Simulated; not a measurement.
# The series with 65 electrons, Pa²⁶⁺ to Ts⁵²⁺

An exercise on one series of results from a longer session: the logs are not shown, and one member is left open.

Method: Dirac Kohn-Sham, BLYP, spin-unpolarised, spherical densities, finite nucleus; open shells are shared between the two j in proportion to 2j + 1. Code: a radial shooting solver on a logarithmic mesh, Libxc functionals.

## Starting point

| Property | Result |
| --- | --- |
| electrons | 65 |
| ions | Pa²⁶⁺, Np²⁸⁺, Am³⁰⁺, Bk³²⁺, Es³⁴⁺, Md³⁶⁺, Lr³⁸⁺, Db⁴⁰⁺, Bh⁴²⁺, Mt⁴⁴⁺, Rg⁴⁶⁺, Mc⁵⁰⁺, Ts⁵²⁺ |
| configuration | [Kr] 4d10 4f14 5s2 5p3 |

The outer shells:

[Kr] 4d10 4f14 5s2 5p3
```
[Kr] core
4d [↑↓][↑↓][↑↓][↑↓][↑↓]
4f [↑↓][↑↓][↑↓][↑↓][↑↓][↑↓][↑↓]
5s [↑↓]
5p [↑ ][↑ ][↑ ]
```

Set-up of the first run:

Input:

```text
Z 91
configuration [Kr] 4d10 4f14 5s2 5p3
relativity Dirac
functional b88,lyp
spin unpolarised
j_filling average
nucleus finite rms 5.6995 fm
c 137.035999084
```

Among the steps run: Pa²⁶⁺; Np²⁸⁺; Am³⁰⁺; Bk³²⁺; Es³⁴⁺; Md³⁶⁺; Lr³⁸⁺; Db⁴⁰⁺; Bh⁴²⁺; Mt⁴⁴⁺; Rg⁴⁶⁺; Mc⁵⁰⁺; Ts⁵²⁺.

One table of the session follows, with a row left open; its other results are not shown here.

| ion | E (hartree) | ε(4f5/2) (eV) | ε(4f7/2) (eV) | ε(5s1/2) (eV) | ε(5p1/2) (eV) |
| --- | --- | --- | --- | --- | --- |
| Pa²⁶⁺ | -27011.3542 | -993.44 | -982.55 | -884.71 | -821.06 |
| Np²⁸⁺ | -28530.8175 | -1124.5 | -1112.0 | -991.84 | -924.01 |
| Am³⁰⁺ | -30105.7273 | -1262.7 | -1248.3 | -1105.2 | -1033.1 |
| Bk³²⁺ | ? | ? | ? | ? | ? |
| Es³⁴⁺ | -33434.5803 | -1560.0 | -1541.4 | -1351.3 | -1270.5 |
| Md³⁶⁺ | -35191.6629 | -1719.2 | -1698.1 | -1484.4 | -1399.1 |
| Lr³⁸⁺ | -37014.1668 | -1885.3 | -1861.6 | -1624.4 | -1534.7 |
| Db⁴⁰⁺ | -38905.8432 | -2058.3 | -2031.8 | -1771.6 | -1677.3 |
| Bh⁴²⁺ | -40869.6641 | -2238.3 | -2208.6 | -1926.3 | -1827.5 |
| Mt⁴⁴⁺ | -42908.6789 | -2425.2 | -2392.2 | -2088.7 | -1985.4 |
| Rg⁴⁶⁺ | -45027.9662 | -2619.0 | -2582.3 | -2259.1 | -2151.4 |
| Mc⁵⁰⁺ | -49526.6828 | -3027.3 | -2982.4 | -2625.6 | -2509.4 |
| Ts⁵²⁺ | -51917.3788 | -3241.7 | -3192.4 | -2822.4 | -2702.4 |

Estimate the missing values for Bk³²⁺.

**Answer.** E (hartree): -31740.3153; ε(4f5/2) (eV): -1407.8; ε(4f7/2) (eV): -1391.4; ε(5s1/2) (eV): -1225.0; ε(5p1/2) (eV): -1148.6. In the column «E (hartree)» it lies between Es³⁴⁺ (-33434.5803) and Am³⁰⁺ (-30105.7273).

**Reading.** From Pa²⁶⁺ to Ts⁵²⁺ the 5p3/2 level deepens by a factor 3.08 and shrinks by a factor 1.57. The order of these tabulated levels, which need not hold every outer shell, does not change along the series. The configuration is held, so it need not be the ground state of every ion.

Run times: 13 timed runs behind this took 0.11 to 0.12 s of wall time each (median 0.12 s), on one thread (processor not recorded).
